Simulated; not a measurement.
# H: energies, forces and stress near the listed structure, part 2 of 2

How do energy, forces, pressure and gap of H change under further strains and shifts, distortions that keep the symmetry? Each case is one self-consistent run.

DFT PBEsol, scalar-relativistic, plane waves, PAW. Earlier steps stand in the parts before.

## Step 6: A distortion that keeps the symmetry

The change: strain xx, yy, zz, yz, xz, xy = -3.5, -3.5, -0.5, +0.0, +0.0, +0.0 %; atoms moved by 0.25 Å root mean square, at most 0.25 Å.

Contents of input.yaml:

```yaml
crystal:
  lattice:
    - [-1.632499917, 1.632499917, 2.0483874674]
    - [1.632499917, -1.632499917, 2.0483874674]
    - [1.632499917, 1.632499917, -2.0483874674]
  atoms:
    - { symbol: H, position: [0.8491376947, 0.8491376947, 0.0] }
    - { symbol: H, position: [0.1508623053, 0.1508623053, 0.0] }
basis:
  ecutwfc: 420
kpoints:
  mp_grid: { grid: [10, 10, 10] }
hamiltonian:
  xc: pbesol
scf:
  occupations: { method: gaussian, width: 0.02 }
output:
  forces: true
  stress: true
  eigenvalues: true
  write_density: true
  write_potential: true
  elf: true
  volumetric_format: npy
```

Command:

```
> dft run input.yaml --threads 1 --pin off --max-ram 1331MiB --backend cpu --events-out ev --progress --plain --runs-dir out
```

Output:

```text
Warning: RAYON_NUM_THREADS=1 ignored (pool sized by the plan → 1); use --threads N
Engine: dft, x86_64-unknown-linux-gnu
Pseudopotentials: kind: paw
Pseudopotential: H, paw, valence charge 1, recommended cutoff 420 eV (normal), H.paw
Functional definition: PBEsol
  exchange = pbesol_x
  correlation = pbesol_c
Crystal: 2 atoms, lattice volume = 21.836 Å³
Basis set: ecut = 420 eV, 427 PW (Γ), exchange–correlation on 48×48×48 points (8 copies of the dense FFT grid, shifted against one another)
Bands: 5, of which v1, the nominal top of the filled ones, is band 1 counted from 1 (0 counted from 0)
Symmetry: 16 space group operations
Space group: I4/mmm (ITA 139), of the structure as read, at distance tolerance 2.8e-5 Å
k-points: 102 of 1000
Non-local potential: H, projectors of the file, l = 0: 2, l = 1: 1
PAW form: soft (Blöchl's): semilocal exchange-correlation on the pseudo side does not see the compensation charge
PAW one-centre angular grid: H, 110 points (default); XC on 64 Gauss nodes
Initial density: superposition of atomic densities (neutral atoms: chi_scale 0, normalization atom), corrected by the library's trained network
Initial wavefunctions: pseudopotential atomic-orbital guess
Functional: x = pbesol(κ = 0.804, μ = 0.12345679012345678), c = pbesol(β = 0.046)
SCF iter   1: F=—  HF=-29.629343 eV  |F-HF|=—  |Δ(HF+E_count)|=         —  Δρ=6.40e-3  dr2=5.81e-3  ethr=1.77e-3  ⟨swp⟩=4.3  Hψ=4413  notcnv=0
preconditioner: auto → none  [insulator: Δε(μ)=3.245 eV  Ē_g=13.931 eV  σ=0.020 eV  W_gap=1.00  n_scr=0 (ndim 8)  ℏωp=11.2 eV  f_vac=0.000  D(μ)=0.00/eV (n_scr^D=0)  ε∞_Penn≈1.7]
SCF iter   2: F=—  HF=-29.631836 eV  |F-HF|=—  |Δ(HF+E_count)|=   2.49e-3  Δρ=3.44e-3  dr2=1.69e-3  ethr=2.90e-4  ⟨swp⟩=2.0  Hψ=1722  notcnv=0
SCF iter   3: F=—  HF=-29.632873 eV  |F-HF|=—  |Δ(HF+E_count)|=   1.04e-3  Δρ=1.63e-4  dr2=6.78e-6  ethr=8.47e-5  ⟨swp⟩=3.0  Hψ=1020  notcnv=0
SCF iter   4: F=—  HF=-29.632873 eV  |F-HF|=—  |Δ(HF+E_count)|=   9.01e-7  Δρ=7.48e-5  dr2=1.17e-6  ethr=3.39e-7  ⟨swp⟩=1.0  Hψ=510  notcnv=0
iter 5 did not close the SCF: its close was put off for the readings that it lacked (scf_convergence_deferred on its scf_iter line)
SCF iter   5: F=-29.632874 eV  HF=-29.632874 eV  |F-HF|=7.99e-9  |Δ(HF+E_count)|=   7.07e-7  Δρ=1.31e-5  dr2=3.60e-8  ethr=5.86e-8  ⟨swp⟩=2.0  Hψ=612  notcnv=0
SCF iter   6: F=-29.632874 eV  HF=-29.632874 eV  |F-HF|=1.93e-11  |Δ(HF+E_count)|=   6.04e-9  Δρ=1.59e-6  dr2=5.47e-10  ethr=1.80e-9  ⟨swp⟩=4.1  Hψ=1543  notcnv=0
SCF 1 converged in 6 iterations: F = -29.632874 eV  dr2 = 5.47e-10
SCF converged after 6 iterations
Free energy (F): -29.632874 eV
Harris-Foulkes:  -29.632874 eV  (|F-HF|=1.93e-11)
Internal energy: -29.632874 eV  (E = F + TS)
E sigma→0 (E₀):  -29.632874 eV
Fermi energy:    -2.964913 eV
--- Per-component energies (eV) ---
  E_band       = -13.335651
  E_kinetic    = 20.295970
  E_local      = -25.244508  (includes V_loc(G=0)·N_el)
  E_nonlocal   = 2.215699
  E_hartree    = 4.657412
  E_xc         = -14.716413
  E_vxc        = -19.109304  (∫ρ·V_xc dr)
  E_paw        = -0.636361  (= ΣΔE_a)
  E_vpaw       = -0.806583  (= ΣTr[D̂ρ^β])
  E_aug_tail   = -0.001712  (compensation charges beyond the density's cutoff)
  E_ewald      = -16.202963
  E_smearing   = -0.000000  (= −TS)
  E_closure    = 0.000000  (closes the sum)
  Σ components = -29.632874   (vs F -29.632874, Δ=0.00e0)
--- Forces (eV/Å), atoms counted from 1 ---
  atom   1  H     -0.00000000     0.00000000     4.25854662
  atom   2  H      0.00000000     0.00000000    -4.25854662
  max |Σ_I F_I| component: 1.78e-15 eV/Å
--- Stress (GPa, compression-positive) ---
       -0.967333       0.000000       0.000000
        0.000000      -0.967333       0.000000
        0.000000      -0.000000     -39.025883
  P = ⅓ Tr σ = -13.6535 GPa (-136.535 kbar)
--- Band table (eV; the first three rows and the last of 102) ---
  k-point 0: bands = ["-9.3541", "4.8195", "9.4203", "17.0044", "17.0044"]
  k-point 1: bands = ["-9.1393", "4.4875", "8.6546", "15.4221", "15.7087"]
  k-point 2: bands = ["-8.5188", "3.7388", "6.9708", "13.5647", "13.5752"]
  k-point 101: bands = ["-4.5812", "-1.1383", "6.0256", "8.3752", "8.3752"]
```

It took 0.63 s on 1 thread of an x86-64 CPU, shared host; peak memory 0.32 GiB.

The maps below are laid out on this run's own conventional cell (a, b, c = 3.265, 3.265, 4.097 Å).

Density in a lattice plane of the grid's cell (edges 3.26 and 4.10 Å, at 0.000 of the third edge), which holds H.

Values in e/Å³, 12 rows by 10 columns:
```
0.96 0.57 0.21 0.07 0.03 0.02 0.03 0.07 0.21 0.57
1.17 0.58 0.18 0.06 0.02 0.02 0.02 0.06 0.18 0.58
0.40 0.25 0.10 0.04 0.02 0.02 0.02 0.04 0.10 0.25
0.10 0.08 0.04 0.02 0.02 0.02 0.02 0.02 0.04 0.08
0.03 0.03 0.02 0.02 0.02 0.02 0.02 0.02 0.02 0.03
0.02 0.01 0.01 0.01 0.02 0.02 0.02 0.01 0.01 0.01
0.03 0.03 0.02 0.02 0.02 0.02 0.02 0.02 0.02 0.03
0.10 0.08 0.04 0.02 0.02 0.02 0.02 0.02 0.04 0.08
0.40 0.25 0.10 0.04 0.02 0.02 0.02 0.04 0.10 0.25
1.17 0.58 0.18 0.06 0.02 0.02 0.02 0.06 0.18 0.58
0.96 0.57 0.21 0.07 0.03 0.02 0.03 0.07 0.21 0.57
0.63 0.45 0.20 0.08 0.03 0.02 0.03 0.08 0.20 0.45
```
Columns run along the first of these edges and rows up along the second, over one cell in 10 and 12 even steps from the bottom left corner. Atoms in the plane (fractional): H at (0.00, 0.85), H at (0.00, 0.15).

ELF in the same plane.

Values, 12 rows by 10 columns:
```
1.00 1.00 0.99 0.80 0.13 0.01 0.13 0.80 0.99 1.00
0.99 1.00 0.98 0.58 0.07 0.01 0.07 0.58 0.98 1.00
0.99 0.99 0.83 0.23 0.03 0.01 0.03 0.23 0.83 0.99
0.86 0.72 0.30 0.04 0.02 0.01 0.02 0.04 0.30 0.72
0.13 0.08 0.03 0.01 0.01 0.01 0.01 0.01 0.03 0.08
0.01 0.01 0.01 0.01 0.01 0.01 0.01 0.01 0.01 0.01
0.13 0.08 0.03 0.01 0.01 0.01 0.01 0.01 0.03 0.08
0.86 0.72 0.30 0.04 0.02 0.01 0.02 0.04 0.30 0.72
0.99 0.99 0.83 0.23 0.03 0.01 0.03 0.23 0.83 0.99
0.99 1.00 0.98 0.58 0.07 0.01 0.07 0.58 0.98 1.00
1.00 1.00 0.99 0.80 0.13 0.01 0.13 0.80 0.99 1.00
0.99 1.00 1.00 0.85 0.16 0.01 0.16 0.85 1.00 1.00
```
Columns run along the first of these edges and rows up along the second, over one cell in 10 and 12 even steps from the bottom left corner. Atoms in the plane (fractional): H at (0.00, 0.85), H at (0.00, 0.15).

Both are smooth fields of the valence electrons: close to the nuclei they are not physical.

Maxima of ELF outside the ion cores: 1.00 at H.

## Step 7: Changed: occupations.width 0.2, lower_state_search off

input.yaml: that of step 6 with these lines changed.

```diff
@@ -15,10 +15,7 @@
 scf:
-  occupations: { method: gaussian, width: 0.02 }
+  occupations: { method: gaussian, width: 0.2 }
+  lower_state_search: "off"
 output:
   forces: true
+  eigenvalues: true
   stress: true
-  eigenvalues: true
-  write_density: true
-  write_potential: true
-  elf: true
-  volumetric_format: npy
```

Command:

```
> dft run input.yaml --threads 1 --pin off --max-ram 1331MiB --backend cpu --events-out ev --progress --plain --runs-dir out
```

Output (excerpt; [...] marks lines left out):

```text
Warning: RAYON_NUM_THREADS=1 ignored (pool sized by the plan → 1); use --threads N
[...]
Pseudopotentials: kind: paw
Pseudopotential: H, paw, valence charge 1, recommended cutoff 420 eV (normal), H.paw
Functional definition: PBEsol
[...]
Crystal: 2 atoms, lattice volume = 21.836 Å³
Basis set: ecut = 420 eV, 427 PW (Γ), exchange–correlation on 48×48×48 points (8 copies of the dense FFT grid, shifted against one another)
Bands: 5, of which v1, the nominal top of the filled ones, is band 1 counted from 1 (0 counted from 0)
Symmetry: 16 space group operations
Space group: I4/mmm (ITA 139), of the structure as read, at distance tolerance 2.8e-5 Å
k-points: 102 of 1000
[...]
SCF iter   1: F=—  HF=-29.629339 eV  |F-HF|=—  |Δ(HF+E_count)|=         —  Δρ=6.40e-3  dr2=5.81e-3  ethr=1.77e-3  ⟨swp⟩=4.2  Hψ=4396  notcnv=0
[...]
SCF iter   6: F=-29.632874 eV  HF=-29.632874 eV  |F-HF|=3.15e-11  |Δ(HF+E_count)|=   5.64e-9  Δρ=1.61e-6  dr2=5.67e-10  ethr=1.78e-9  ⟨swp⟩=2.0  Hψ=1361  notcnv=0
[...]
SCF converged after 6 iterations
Free energy (F): -29.632874 eV
[...]
E sigma→0 (E₀):  -29.632874 eV
Fermi energy:    -2.973342 eV
[...]
--- Forces (eV/Å), atoms counted from 1 ---
  atom   1  H      0.00000000     0.00000000     4.25854775
  atom   2  H      0.00000000     0.00000000    -4.25854775
[...]
--- Stress (GPa, compression-positive) ---
       -0.967330       0.000000      -0.000000
        0.000000      -0.967330      -0.000000
        0.000000       0.000000     -39.025888
  P = ⅓ Tr σ = -13.6535 GPa (-136.535 kbar)
--- Band table (eV; the first three rows and the last of 102) ---
  k-point 0: bands = ["-9.3541", "4.8195", "9.4203", "17.0044", "17.0044"]
[...]
```

Wall time 0.44 s (1 thread of an x86-64 CPU, shared host); peak memory 0.31 GiB.

| run | ending | energy change | pressure (GPa) | gap (eV) | force (eV/Å) | cycles | time |
| --- | --- | --- | --- | --- | --- | --- | --- |
| step 6 | converged | 0 | -13.7 | 3.23 | 4.26 | 6 | 0.63 s |
| variant | converged | 0.0 meV/atom (σ→0) | -13.7 | 3.23 | 4.26 | 6 | 0.44 s |

The changed input (smearing and search for lower states) leaves the energy the same to the digits printed.

## Step 8: A change within a subgroup

What differs from the listed cell: strain xx, yy, zz, yz, xz, xy = +7.3, +5.8, -2.4, -1.9, +0.0, +0.0 %; atoms moved by 0.03 Å root mean square, at most 0.03 Å.

Contents of input.yaml:

```yaml
crystal:
  lattice:
    - [-1.8157438461, 1.7501590749, 1.9760049654]
    - [1.8157438461, -1.8295338319, 2.0412305345]
    - [1.8157438461, 1.8295338319, -2.0412305345]
  atoms:
    - { symbol: H, position: [0.9121234718, 0.9162933386, -0.0041698667] }
    - { symbol: H, position: [0.0878765282, 0.0837066614, 0.0041698667] }
basis:
  ecutwfc: 420
kpoints:
  mp_grid: { grid: [10, 10, 10] }
hamiltonian:
  xc: pbesol
scf:
  occupations: { method: gaussian, width: 0.02 }
output:
  forces: true
  stress: true
  eigenvalues: true
```

Command:

```
> dft run input.yaml --threads 1 --pin off --max-ram 1331MiB --backend cpu --events-out ev --progress --plain --runs-dir out
```

Output (excerpt; [...] marks lines left out):

```text
Warning: RAYON_NUM_THREADS=1 ignored (pool sized by the plan → 1); use --threads N
[...]
Pseudopotentials: kind: paw
Pseudopotential: H, paw, valence charge 1, recommended cutoff 420 eV (normal), H.paw
Functional definition: PBEsol
[...]
Crystal: 2 atoms, lattice volume = 26.102 Å³
Basis set: ecut = 420 eV, 505 PW (Γ), exchange–correlation on 48×48×48 points (8 copies of the dense FFT grid, shifted against one another)
Bands: 5, of which v1, the nominal top of the filled ones, is band 1 counted from 1 (0 counted from 0)
Symmetry: 4 space group operations
Space group: C2/m (ITA 12), of the structure as read, at distance tolerance 3.0e-5 Å
k-points: 282 of 1000
[...]
SCF iter   1: F=—  HF=-31.079792 eV  |F-HF|=—  |Δ(HF+E_count)|=         —  Δρ=2.42e-3  dr2=1.01e-3  ethr=1.77e-3  ⟨swp⟩=3.2  Hψ=12397  notcnv=0
[...]
SCF iter   6: F=-31.079937 eV  HF=-31.079937 eV  |F-HF|=1.31e-13  |Δ(HF+E_count)|=  4.06e-10  Δρ=3.55e-8  dr2=1.31e-13  ethr=2.16e-12  ⟨swp⟩=1.0  Hψ=3666  notcnv=0
[...]
SCF converged after 6 iterations
Free energy (F): -31.079937 eV
[...]
E sigma→0 (E₀):  -31.079937 eV
Fermi energy:    -3.719550 eV
[...]
--- Forces (eV/Å), atoms counted from 1 ---
  atom   1  H      0.00000000    -0.09478467    -3.84026866
  atom   2  H      0.00000000     0.09478467     3.84026866
[...]
--- Stress (GPa, compression-positive) ---
        0.049425       0.000000       0.000000
        0.000000       0.063100       0.412655
        0.000000       0.412655      15.935524
  P = ⅓ Tr σ = 5.3493 GPa (53.493 kbar)
--- Band table (eV; the first three rows and the last of 282) ---
  k-point 0: bands = ["-10.3932", "4.4947", "9.3339", "14.4084", "14.5005"]
[...]
```

Wall time 1.1 s (1 thread of an x86-64 CPU, shared host); peak memory 0.36 GiB.

## Step 9: Variant: dr2_threshold 1.0e-06

input.yaml: that of step 8 with these lines changed.

```diff
@@ -16,5 +16,6 @@
   occupations: { method: gaussian, width: 0.02 }
+  convergence: { dr2_threshold: 1.0e-06 }
 output:
   forces: true
+  eigenvalues: true
   stress: true
-  eigenvalues: true
```

Command:

```
> dft run input.yaml --threads 1 --pin off --max-ram 1331MiB --backend cpu --events-out ev --progress --plain --runs-dir out
```

Output (excerpt; [...] marks lines left out):

```text
Warning: scf.convergence.dr2_threshold = 1e-6 eV is looser than this run's default, which is 1e-7 eV or tighter. The error in the forces grows as the threshold's square root, so leave the key out unless less accurate forces are enough
Warning: output.stress: scf.convergence.dr2_threshold = 1e-6 eV is looser than the 2e-10 eV advised for a printed stress (1e-10 eV for each atom of the cell: 2). What an SCF threshold leaves in a stress goes as its square root, and in the free energy as the threshold itself, and one [...]
Warning: RAYON_NUM_THREADS=1 ignored (pool sized by the plan → 1); use --threads N
[...]
Pseudopotentials: kind: paw
Pseudopotential: H, paw, valence charge 1, recommended cutoff 420 eV (normal), H.paw
Functional definition: PBEsol
[...]
Crystal: 2 atoms, lattice volume = 26.102 Å³
Basis set: ecut = 420 eV, 505 PW (Γ), exchange–correlation on 48×48×48 points (8 copies of the dense FFT grid, shifted against one another)
Bands: 5, of which v1, the nominal top of the filled ones, is band 1 counted from 1 (0 counted from 0)
Symmetry: 4 space group operations
Space group: C2/m (ITA 12), of the structure as read, at distance tolerance 3.0e-5 Å
k-points: 282 of 1000
[...]
SCF iter   1: F=—  HF=-31.079792 eV  |F-HF|=—  |Δ(HF+E_count)|=         —  Δρ=2.42e-3  dr2=1.01e-3  ethr=1.77e-3  ⟨swp⟩=3.2  Hψ=12397  notcnv=0
[...]
SCF iter   6: F=-31.079937 eV  HF=-31.079937 eV  |F-HF|=1.39e-13  |Δ(HF+E_count)|=  3.99e-10  Δρ=3.57e-8  dr2=1.35e-13  ethr=2.14e-12  ⟨swp⟩=1.0  Hψ=3666  notcnv=0
[...]
SCF converged after 6 iterations
Free energy (F): -31.079937 eV
[...]
E sigma→0 (E₀):  -31.079937 eV
Fermi energy:    -3.719550 eV
[...]
--- Forces (eV/Å), atoms counted from 1 ---
  atom   1  H      0.00000000    -0.09478467    -3.84026868
  atom   2  H      0.00000000     0.09478467     3.84026868
[...]
--- Stress (GPa, compression-positive) ---
        0.049425       0.000000       0.000000
        0.000000       0.063100       0.412655
        0.000000       0.412655      15.935524
  P = ⅓ Tr σ = 5.3493 GPa (53.493 kbar)
--- Band table (eV; the first three rows and the last of 282) ---
  k-point 0: bands = ["-10.3932", "4.4947", "9.3339", "14.4084", "14.5005"]
[...]
```

Wall time 1.1 s (1 thread of an x86-64 CPU, shared host); peak memory 0.36 GiB.

| run | ending | energy change | pressure (GPa) | gap (eV) | force (eV/Å) | cycles | time |
| --- | --- | --- | --- | --- | --- | --- | --- |
| step 8 | converged | 0 | 5.3 | 9.61 | 3.84 | 6 | 1.1 s |
| variant | converged | 0.0 meV/atom | 5.3 | 9.61 | 3.84 | 6 | 1.1 s |

Energy and cycle count are those of the reference, so the change (convergence setting) left the result and the number of cycles as they were.

## Step 10: All points side by side

This closing draws on all 2 parts.

```
step                                  case  energy (meV/atom)  pressure (GPa)  largest force (eV/Å)  gap on the mesh (eV)
   2        a distortion of lower symmetry               +0.0            -4.6                  2.56                  6.83
   3  a distortion that keeps the symmetry             +476.0           -10.4                  4.37                  5.12
   5  a distortion that keeps the symmetry              -40.4            -3.4                  1.90                  7.93
   6  a distortion that keeps the symmetry             +722.3           -13.7                  4.26                  3.23
   8            a change within a subgroup               -1.2             5.3                  3.84                  9.61
```

Energies are counted from step 2, with the smearing taken to zero. 

What this shows: Among the distorted cells of the listed formula and level the largest force, 4.37 eV/Å, comes in step 3, shared by 2 atoms. Among the distorted cells of the listed formula and level the gap runs from 3.23 eV to 9.61 eV.

The gaps are Kohn-Sham values of a semilocal functional, not quasiparticle or optical gaps. Such gaps usually fall short of the measured ones.
